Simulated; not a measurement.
# An interface of Al on GaAs, part 2 of 3

Aim: for GaAs, strain Al to the base's plane, then build the interface, and read its line-up and energy.

DFT PBE, scalar-relativistic, plane waves, PAW. Earlier steps stand in the parts before.

## Step 6: Relaxing the stack

Contents of input.yaml:

```yaml
crystal:
  lattice:
    - [4.0626003623, 0.0, 0.0]
    - [0.0, 5.7453845309, 0.0]
    - [0.0, 0.0, 29.223816788]
  atoms:
    - { symbol: Ga, position: [0.5, 0.5, 0.2566399883] }
    - { symbol: As, position: [0.0, 0.75, 0.2566399883] }
    - { symbol: Ga, position: [0.0, 0.0, 0.326148369] }
    - { symbol: As, position: [0.5, 0.25, 0.326148369] }
    - { symbol: Ga, position: [0.5, 0.5, 0.3956567496] }
    - { symbol: As, position: [0.0, 0.75, 0.3956567496] }
    - { symbol: Ga, position: [0.0, 0.0, 0.4651651303] }
    - { symbol: As, position: [0.5, 0.25, 0.4651651303] }
    - { symbol: Al, position: [0.5, 0.25, 0.5493430465] }
    - { symbol: Al, position: [0.5, 0.75, 0.5493430465] }
    - { symbol: Al, position: [0.0084358811, 0.5000011991, 0.5978472878] }
    - { symbol: Al, position: [0.0084358811, 1.199e-06, 0.5978472878] }
    - { symbol: Al, position: [0.5168717622, 0.7500023981, 0.6463515291] }
    - { symbol: Al, position: [0.5168717622, 0.2500023981, 0.6463515291] }
    - { symbol: Al, position: [0.0253076434, 3.5972e-06, 0.6948557704] }
    - { symbol: Al, position: [0.0253076434, 0.5000035971, 0.6948557704] }
    - { symbol: Al, position: [0.5337435245, 0.2500047962, 0.7433600117] }
    - { symbol: Al, position: [0.5337435245, 0.7500047962, 0.7433600117] }
basis:
  ecutwfc: 420
kpoints:
  mp_grid: { grid: [9, 6, 1] }
hamiltonian:
  xc: pbe
scf:
  occupations: { method: gaussian, width: 0.1 }
output:
  forces: true
  eigenvalues: true
  populations: true
  write_density: true
  write_potential: true
  elf: true
  volumetric_format: npy
relax:
  adjacent_minimum: "off"
  f_tol: 0.03
  max_steps: 70
efield:
  axis: 3
  dipole_correction: true
  ramp_width: 0.04
```

On the command line:

```
dft run input.yaml --threads 4 --pin off --max-ram 10240MiB --backend cpu --events-out ev --progress --plain --runs-dir out
```

Log:

```text
Warning: RAYON_NUM_THREADS=4 ignored (pool sized by the plan → 4); use --threads N
Engine: dft, x86_64-unknown-linux-gnu
Pseudopotentials: kind: paw
Pseudopotential: Ga, paw, valence charge 13, recommended cutoff 420 eV (normal), Ga.paw
Pseudopotential: As, paw, valence charge 15, recommended cutoff 420 eV (normal), As.paw
Pseudopotential: Al, paw, valence charge 3, recommended cutoff 420 eV (normal), Al.paw
Functional definition: PBE
  parameter kappa = 0.804
  parameter beta = 0.06672455060314922
  exchange = pbe_x(kappa = kappa, mu = beta*pi^2/3)
  correlation = pbe_c(beta = beta)
Crystal: 18 atoms, lattice volume = 682.119 Å³
Basis set: ecut = 420 eV, 13415 PW (Γ), exchange–correlation on 60×80×400 points (8 copies of the dense FFT grid, shifted against one another)
Bands: 89, of which v1, the nominal top of the filled ones, is band 71 counted from 1 (70 counted from 0)
Symmetry: 1 space group operations
Space group: P1 (ITA 1), of the structure as read, at distance tolerance 8.8e-5 Å
k-points: 28 of 54 (time reversal used)
Non-local potential: Ga, projectors of the file, l = 0: 2, l = 1: 2, l = 2: 3, l = 3: 1
Non-local potential: As, projectors of the file, l = 0: 2, l = 1: 2, l = 2: 3, l = 3: 1
Non-local potential: Al, projectors of the file, l = 0: 2, l = 1: 2, l = 2: 1
PAW form: soft (Blöchl's): semilocal exchange-correlation on the pseudo side does not see the compensation charge
PAW one-centre angular grid: Ga, 590 points (default); XC on 64 Gauss nodes
PAW one-centre angular grid: As, 590 points (default); XC on 64 Gauss nodes
PAW one-centre angular grid: Al, 110 points (default); XC on 64 Gauss nodes
Initial density: superposition of atomic densities (neutral atoms: chi_scale 0, normalization atom), corrected by the library's trained network
Initial wavefunctions: pseudopotential atomic-orbital guess
Functional: x = pbe(κ = 0.804, μ = 0.2195149727645171), c = pbe(β = 0.06672455060314922)
SCF iter   1: F=—  HF=-39930.028320 eV  |F-HF|=—  |Δ(HF+E_count)|=         —  Δρ=1.77e-3  dr2=2.56e-1  ethr=1.77e-3  p=0.041 e·Å  D=1.10e-2 V/Å  ΔV_dip=-0.32 eV  dr2_dipole=1.71e-1  V_vac-E_F(+/−)=4.07/4.39 eV  ⟨swp⟩=8.0  Hψ=10631  notcnv=0  defer=9
efield: sawtooth ramp at fractional position 0.9800 (placed from the atoms, in the widest stretch of the axis that holds none; the zero of the levels goes with the place), width 0.0400; the density the first Hamiltonian is built on has a dipole p = 0.041 e·Å; the dipole correction subtracts the counter field D = 1.10e-2 V/Å, which shifts the + side's vacuum level by -0.32 eV against the − side's; the planar-averaged density in the ramp window peaks in size at 4.1e-5 e/Å³
preconditioner: auto → LDOS  [metal: Δε(μ)=0.006 eV  Ē_g=11.014 eV  σ=0.100 eV  W_gap=0.03  n_scr=114 (ndim 8)  ℏωp=14.4 eV  f_vac=0.400  D(μ)=6.86/eV (n_scr^D=26)  β→1.0]
SCF iter   2: F=—  HF=-39930.017639 eV  |F-HF|=—  |Δ(HF+E_count)|=   1.07e-2  Δρ=1.11e-3  dr2=2.94e-2  ethr=1.80e-4  p=0.055 e·Å  D=1.46e-2 V/Å  ΔV_dip=-0.43 eV  dr2_dipole=9.05e-3  V_vac-E_F(+/−)=4.04/4.47 eV  ⟨swp⟩=2.1  Hψ=4295  notcnv=0  defer=94
SCF iter   3: F=—  HF=-39930.015121 eV  |F-HF|=—  |Δ(HF+E_count)|=   2.52e-3  Δρ=6.22e-4  dr2=5.07e-3  ethr=2.07e-5  p=0.048 e·Å  D=1.27e-2 V/Å  ΔV_dip=-0.37 eV  dr2_dipole=1.04e-3  V_vac-E_F(+/−)=4.04/4.41 eV  ⟨swp⟩=2.0  Hψ=3642  notcnv=0  defer=94
SCF iter   4: F=—  HF=-39930.013308 eV  |F-HF|=—  |Δ(HF+E_count)|=   1.81e-3  Δρ=1.45e-4  dr2=4.18e-4  ethr=3.57e-6  p=0.050 e·Å  D=1.33e-2 V/Å  ΔV_dip=-0.39 eV  dr2_dipole=1.73e-5  V_vac-E_F(+/−)=4.04/4.42 eV  ⟨swp⟩=2.2  Hψ=3654  notcnv=0  defer=89
SCF iter   5: F=—  HF=-39930.013282 eV  |F-HF|=—  |Δ(HF+E_count)|=   2.66e-5  Δρ=6.37e-5  dr2=1.21e-4  ethr=2.94e-7  p=0.051 e·Å  D=1.34e-2 V/Å  ΔV_dip=-0.39 eV  dr2_dipole=1.60e-6  V_vac-E_F(+/−)=4.03/4.42 eV  ⟨swp⟩=2.1  Hψ=3680  notcnv=0  defer=86
SCF iter   6: F=-39930.013265 eV  HF=-39930.013275 eV  |F-HF|=9.54e-6  |Δ(HF+E_count)|=   7.12e-6  Δρ=2.35e-5  dr2=1.37e-5  ethr=1.58e-8  p=0.050 e·Å  D=1.34e-2 V/Å  ΔV_dip=-0.39 eV  dr2_dipole=5.27e-7  V_vac-E_F(+/−)=4.03/4.42 eV  ⟨swp⟩=23.0  Hψ=26491  notcnv=0
SCF 1 converged in 6 iterations: F = -39930.013265 eV  dr2 = 1.37e-5
relax step   1: F+E_penalty+E_count = -39930.01326499 eV  Δ(F+E_penalty+E_count) = +0.000e0 eV  max|allowed force component| = 1.132e0 eV/Å  Δτ_max = 0.0000 Å  (6 SCF iters, dr2 threshold 2.25e-5 eV, accepted)
[... from here on, the SCF cycles and remarks between the steps are left out ...]
relax step   2: F+E_penalty+E_count = -39930.53071495 eV  Δ(F+E_penalty+E_count) = -5.174e-1 eV  max|allowed force component| = 8.385e-1 eV/Å  Δτ_max = 0.1948 Å  (6 SCF iters, dr2 threshold 8.01e-5 eV, accepted)
relax step   3: F+E_penalty+E_count = -39930.79058756 eV  Δ(F+E_penalty+E_count) = -2.599e-1 eV  max|allowed force component| = 3.242e-1 eV/Å  Δτ_max = 0.1949 Å  (6 SCF iters, dr2 threshold 4.39e-5 eV, accepted)
relax step   4: F+E_penalty+E_count = -39930.94861093 eV  Δ(F+E_penalty+E_count) = -1.580e-1 eV  max|allowed force component| = 1.889e-1 eV/Å  Δτ_max = 0.1929 Å  (7 SCF iters, dr2 threshold 1.57e-5 eV, accepted)
relax step   5: F+E_penalty+E_count = -39931.03492362 eV  Δ(F+E_penalty+E_count) = -8.631e-2 eV  max|allowed force component| = 1.837e-1 eV/Å  Δτ_max = 0.1942 Å  (8 SCF iters, dr2 threshold 5.34e-6 eV, accepted)
relax step   6: F+E_penalty+E_count = -39931.06698201 eV  Δ(F+E_penalty+E_count) = -3.206e-2 eV  max|allowed force component| = 1.114e-1 eV/Å  Δτ_max = 0.1621 Å  (6 SCF iters, dr2 threshold 1.15e-5 eV, accepted)
relax step   7: F+E_penalty+E_count = -39931.06316030 eV  Δ(F+E_penalty+E_count) = +3.822e-3 eV  max|allowed force component| = 9.961e-2 eV/Å  Δτ_max = 0.0757 Å  (7 SCF iters, dr2 threshold 4.57e-6 eV, rejected (line search))
relax step   8: F+E_penalty+E_count = -39931.07013025 eV  Δ(F+E_penalty+E_count) = -3.148e-3 eV  max|allowed force component| = 2.711e-2 eV/Å  Δτ_max = 0.0366 Å  (8 SCF iters, accepted)
WARN: The output density's exchange-correlation potential varies sharply where the density is thin. Do not read a vacuum level from v_tot or v_xc, or from such a field of the output density. On a cell that repeats whose density bears no net charge and no dipole along the vacuum's axis use v_es (v_loc + v_h of the components); under efield.dipole_correction with no amplitude use v_es + v_field, which holds any external_charges[].barrier, or the levels of the report's work_function block, which leave it out; under a non-zero efield.amplitude the vacuum is tilted and has no level; on a cell that repeats and bears such a dipole with no correction it is tilted too, and efield.dipole_correction with no amplitude gives each side of its ramp a level where efield: is served; in a cell that repeats whose density bears a net charge (total_charge, or a fill off its count) it is curved and has none; of a slab under crystal.periodic whose density bears no net charge use v_es, which has a level on each side, short of where the two are joined; of another it falls or rises all the way out and has none; of a slab beside external_charges read slab_vacuum_level instead, which it has where they leave it neutral. The grid or the basis barely resolves most such structure, and the values can differ between equally converged runs; as a rule a tighter scf.convergence.dr2_threshold does not remove it. Where the density itself ripples (under the LDA too) a higher basis.ecutwfc lessens it. The files hold the spikes' plane waves up to the density's cutoff. Files: v_tot_of_output_density and the like, and their columns of v_z.tsv (output.write_potential); v_xc_of_output_density and the like, and their columns of v_comp_z.tsv (output.write_potential_components). Measured: with its Gaussian average of σ = 0.25 Å subtracted twice, the exchange-correlation potential is over 0.1 eV at 96 of the grid points where the equally averaged density (valence and model cores) is under 1e-3 e/Å³, and 0.283 eV at the most among them, at an averaged density of 9.9e-4 e/Å³. The input density's (outcome.potential() and, of a run that writes arrays, v_tot and v_xc) is over 0.1 eV, so measured, at 95 points of its own thin density, 0.283 eV at the most. See output.write_potential in the manual, Limitations
SCF converged after 8 iterations
Free energy (F): -39931.070130 eV
Harris-Foulkes:  -39931.070130 eV  (|F-HF|=3.78e-9)
Internal energy: -39931.041647 eV  (E = F + TS)
E sigma→0 (E₀):  -39931.055889 eV
Entropy (-TS):   -0.028483 eV (-1.582 meV/atom)
Fermi energy:    2.011571 eV
Dipole field:    D = 0.020408 V/Å  (p = 0.076929 e·Å, saw-weighted, corrected)
Work function:   Φ+ = 4.0585 eV   Φ− = 4.6549 eV
Levels:          The Fermi level and band energies are counted from a zero that moves with the ramp; work functions are not
--- Per-component energies (eV) ---
  E_band       = -2006.241766
  E_kinetic    = 1086.806268
  E_local      = -135191.642958  (includes V_loc(G=0)·N_el)
  E_nonlocal   = -881.474806
  E_hartree    = 67274.297087
  E_xc         = -981.594886
  E_vxc        = -826.127857  (∫ρ·V_xc dr)
  E_paw        = -19966.449911  (= ΣΔE_a)
  E_vpaw       = -748.737072  (= ΣTr[D̂ρ^β])
  E_aug_tail   = -0.000459  (compensation charges beyond the density's cutoff)
  E_efield     = 0.000785  (sawtooth field / dipole correction)
  E_vefield    = 6.370981  (∫n·V_field dr)
  E_ewald      = 48729.017233
  E_smearing   = -0.028483  (= −TS)
  E_closure    = -0.000000  (closes the sum)
  Σ components = -39931.070130   (vs F -39931.070130, Δ=0.00e0)
--- Forces (eV/Å), atoms counted from 1 ---
  atom   1  Ga    -0.00038165     0.00935019    -0.00479235
  atom   2  As     0.00066380    -0.00375884     0.00406533
  atom   3  Ga     0.00019108    -0.00484308    -0.01457474
  atom   4  As    -0.00075972    -0.01135576     0.00734090
  atom   5  Ga     0.00274755     0.00397221     0.00309857
  atom   6  As    -0.00079733    -0.00131034     0.02034817
  atom   7  Ga     0.00255387    -0.02438587    -0.00792641
  atom   8  As     0.00095608     0.02711089    -0.00562230
  atom   9  Al    -0.00108413     0.00382368    -0.00881325
  atom  10  Al    -0.00469872    -0.00663977     0.00474994
  atom  11  Al     0.00030393     0.00327905     0.00049491
  atom  12  Al     0.00082230    -0.00202477     0.00540778
  atom  13  Al    -0.00070398    -0.00148169    -0.00250431
  atom  14  Al    -0.00108622     0.00163740    -0.00085448
  atom  15  Al     0.00071644     0.00121421    -0.00380046
  atom  16  Al     0.00026519     0.00170698     0.00194402
  atom  17  Al     0.00011760     0.00009912    -0.00018465
  atom  18  Al     0.00017845     0.00362284     0.00159684
  max |Σ_I F_I| component: 2.65e-5 eV/Å
--- Band table (eV; the first three rows and the last of 28) ---
  k-point 0: bands = ["-33.3323", "-33.3309", "-33.3241", "-33.3237", "-33.3219", "-33.3173", "-33.3115", "-33.3054", "-33.2995", "-33.2949", "-33.2602", "-33.2540", "-33.2535", "-33.2515", "-33.2454", "-32.9888", "-32.9789", "-32.9538", "-32.9337", "-32.9274", "-13.1142", "-13.0373", "-12.9929", "-12.9723", "-12.9325", "-12.9106", "-12.8897", "-12.8563", "-12.8482", "-12.8260", "-12.8251", "-12.8022", "-12.7919", "-12.7914", "-12.7867", "-12.7566", "-12.7333", "-12.7054", "-12.6929", "-12.6910", "-10.2650", "-9.5493", "-8.7206", "-8.3915", "-8.2597", "-6.7506", "-4.8117", "-4.2488", "-4.1385", "-3.9907", "-3.7144", "-2.9139", "-2.4304", "-2.2704", "-1.7911", "-1.4339", "-1.0785", "-0.6094", "-0.4885", "-0.3457", "0.0937", "0.2208", "0.4775", "0.6222", "0.9162", "0.9950", "1.1834", "1.3893", "1.6985", "1.7361", "2.5593", "2.9421", "3.0860", "3.4002", "3.4600", "3.6329", "3.7686", "3.8448", "3.9561", "4.0099", "4.5437", "4.6360", "4.8398", "5.1336", "5.3443", "5.4326", "5.4673", "5.4867", "5.7857"]
[... 3 lines left out ...]
--- Relaxed structure (8 steps of the walk, 7 accepted, 0 SCFs on fresh bases) ---
  F+E_penalty+E_count = -39931.07013025 eV   max|allowed force component| = 2.711e-2 eV/Å
  atoms:
    - { symbol: Ga, position: [0.4954393948315758, 0.49931737130226217, 0.27695783696409443] }
    - { symbol: As, position: [-0.004560961841264996, 0.7099359144287712, 0.2539379672190651] }
    - { symbol: Ga, position: [-0.004466145917553117, -0.077274601055734, 0.32882192458440457] }
    - { symbol: As, position: [0.49555805291424626, 0.1741039641414304, 0.3311912557717756] }
    - { symbol: Ga, position: [0.4950774899982694, 0.4328883768731495, 0.3996345366826199] }
    - { symbol: As, position: [-0.004536587839041679, 0.6817709780236763, 0.40105856169286563] }
    - { symbol: Ga, position: [-0.0019104849569202896, -0.10229380752183541, 0.4764483610335721] }
    - { symbol: As, position: [0.4961675799464963, 0.17020138056313583, 0.4679121786782369] }
    - { symbol: Al, position: [0.5176451034291557, 0.3242575186326014, 0.546868777403457] }
    - { symbol: Al, position: [0.5218672408970513, 0.8032181398696141, 0.5433643358561736] }
    - { symbol: Al, position: [0.020125965469508376, 0.5535269530926429, 0.5927669222555711] }
    - { symbol: Al, position: [0.020713770121669493, 0.0508680887071624, 0.5916833817612873] }
    - { symbol: Al, position: [0.520347432734442, 0.7989028703036795, 0.6407569115818023] }
    - { symbol: Al, position: [0.520186497244608, 0.29879962647796693, 0.6426387599830153] }
    - { symbol: Al, position: [0.020139186591006015, 0.04598123454318079, 0.6911484019518686] }
    - { symbol: Al, position: [0.0203723789955221, 0.5452680380734852, 0.692272201289351] }
    - { symbol: Al, position: [0.5200048055339617, 0.29654750109062467, 0.7377241854909554] }
    - { symbol: Al, position: [0.5205469042472677, 0.7940044334541869, 0.7355492651998841] }
--- Löwdin populations: 18 sites ---
  site symbol       q [e]
     0     Ga     12.7899
     1     As     15.1092
     2     Ga     12.9530
     3     As     15.0182
     4     Ga     12.9610
     5     As     15.0077
     6     Ga     13.0720
     7     As     15.0405
     8     Al      2.8787
     9     Al      2.9074
    10     Al      2.9660
    11     Al      2.9795
    12     Al      2.9435
    13     Al      2.9400
    14     Al      2.9633
    15     Al      2.9738
    16     Al      2.9336
    17     Al      2.9242
  spilling = 0.004496 (of n_electrons = 142.000000)
```

Run time: 8.3 min. Hardware: 4 threads of Intel Xeon at 2.70GHz, shared host; peak memory 2.4 GiB.

Step by step:

```csv
step,E - E(step 1) (eV/cell),largest force component (eV/Å)
1,0.0000,1.1320
2,-0.5174,0.8385
3,-0.7773,0.3242
4,-0.9353,0.1889
5,-1.0217,0.1837
6,-1.0537,0.1114
7,-1.0499,0.0996
8,-1.0569,0.0271
```

Step 1 is the start. Step 7 was tried and not accepted.

A dipole layer in the vacuum cancels the field that periodic copies would set up if the slab's two faces differ.

This gives work function 4.06 eV (top face), 4.65 eV (bottom face); dipole along +c 0.077 e·Å per cell.

Plane-averaged electrostatic potential energy of an electron across the slab, counted from the Fermi level:

z (Å), V (eV) and a bar:
```
     1.46       4.65 ##############################
     2.05       4.65 ##############################
     2.63       4.65 ##############################
     2.92       4.65 ##############################
     3.51       4.65 ##############################
     4.09       4.65 ##############################
     4.68       4.64 ##############################
     5.26       4.60 ##############################
     5.84       4.36 #############################
     6.14       4.00 ############################
     6.72       1.55 #####################
     7.31      -0.30 ###############
     7.89      -2.75 ########
     8.47      -1.42 ############
     8.77      -1.67 ###########
     9.35      -3.21 #######
     9.94      -2.68 ########
    10.52      -0.16 ################
    11.11      -1.88 ###########
    11.69      -2.54 #########
    11.98      -2.48 #########
    12.57      -0.03 ################
    13.15      -1.15 #############
    13.74      -2.48 #########
    14.32      -2.32 ##########
    14.61      -0.45 ###############
    15.20      -1.09 #############
    15.78      -3.49 ######
    16.37      -4.88 ##
    16.95      -4.68 ###
    17.24      -4.13 ####
    17.83      -4.77 ##
    18.41      -4.42 ###
    19.00      -4.22 ####
    19.58      -4.83 ##
    20.16      -4.20 ####
    20.46      -4.69 ###
    21.04      -5.57 
    21.63      -3.60 ######
    22.21      -1.17 #############
    22.79       2.61 ########################
    23.09       3.33 ##########################
    23.67       3.88 ############################
    24.26       4.02 ############################
    24.84       4.05 ############################
    25.42       4.06 ############################
    26.01       4.06 ############################
    26.30       4.06 ############################
    26.89       4.06 ############################
    27.47       4.06 ############################
```

By site:

```
atom  Löwdin electrons
 Ga1             12.79
 As2             15.11
 Ga3             12.95
 As4             15.02
 Ga5             12.96
 As6             15.01
 Ga7             13.07
 As8             15.04
 Al9              2.88
Al10              2.91
Al11              2.97
Al12              2.98
Al13              2.94
Al14              2.94
Al15              2.96
Al16              2.97
Al17              2.93
Al18              2.92
```

The Löwdin counts miss 0.64 of the 142 electrons, which the atomic orbitals do not span, so they are no charges.

Density in a lattice plane of the grid's cell (edges 5.75 and 29.22 Å, at 0.495 of the third edge), which holds Ga and As and Al.

Values in e/Å³, 12 rows by 6 columns:
```
 0.00  0.00  0.00  0.00  0.00  0.00
 0.00  0.00  0.00  0.00  0.00  0.00
 0.19  0.20  0.10  0.20  0.19  0.10
 0.16  0.20  0.19  0.16  0.19  0.20
 0.13  0.16  0.22  0.14  0.15  0.20
 0.21  0.66  0.33  0.07  0.08  0.13
 0.04  0.16  0.89  1.85  0.11  0.02
 0.45 29.49  0.67  0.09  0.03  0.04
 0.01  0.01  0.11  0.66  0.17  0.03
 0.00  0.00  0.00  0.00  0.00  0.00
 0.00  0.00  0.00  0.00  0.00  0.00
 0.00  0.00  0.00  0.01  0.00  0.00
```
Columns run along the first of these edges and rows up along the second, over one cell in 6 and 12 even steps from the bottom left corner. Atoms in the plane (fractional): Ga at (0.50, 0.28), As at (0.17, 0.33), Ga at (0.43, 0.40), As at (0.17, 0.47), Al at (0.32, 0.55), Al at (0.80, 0.54), Al at (0.80, 0.64), Al at (0.30, 0.64), Al at (0.30, 0.74), Al at (0.79, 0.74).

ELF in the same plane.

Ten even steps from '0' (0.00) to '9' (0.83):
```
000000
000000
000000
368456
991981
347357
741640
247347
762971
489244
758200
021030
758200
577220
012230
000000
000000
000000
000000
000000
```
Columns run along the first of these edges and rows up along the second, over one cell in 6 and 20 even steps from the bottom left corner. Atoms in the plane (fractional): Ga at (0.50, 0.28), As at (0.17, 0.33), Ga at (0.43, 0.40), As at (0.17, 0.47), Al at (0.32, 0.55), Al at (0.80, 0.54), Al at (0.80, 0.64), Al at (0.30, 0.64), Al at (0.30, 0.74), Al at (0.79, 0.74).

Both are smooth fields of the valence electrons: close to the nuclei they are not physical.

Maxima of ELF outside the ion cores: 0.90 beside Al, off the lines to its neighbours, 1.1 Å from Al; 0.89 on the Al–As line, 0.9 Å from Al; 0.89 beside As, off the lines to its neighbours, 1.4 Å from As.

[end of part 2 of 3]
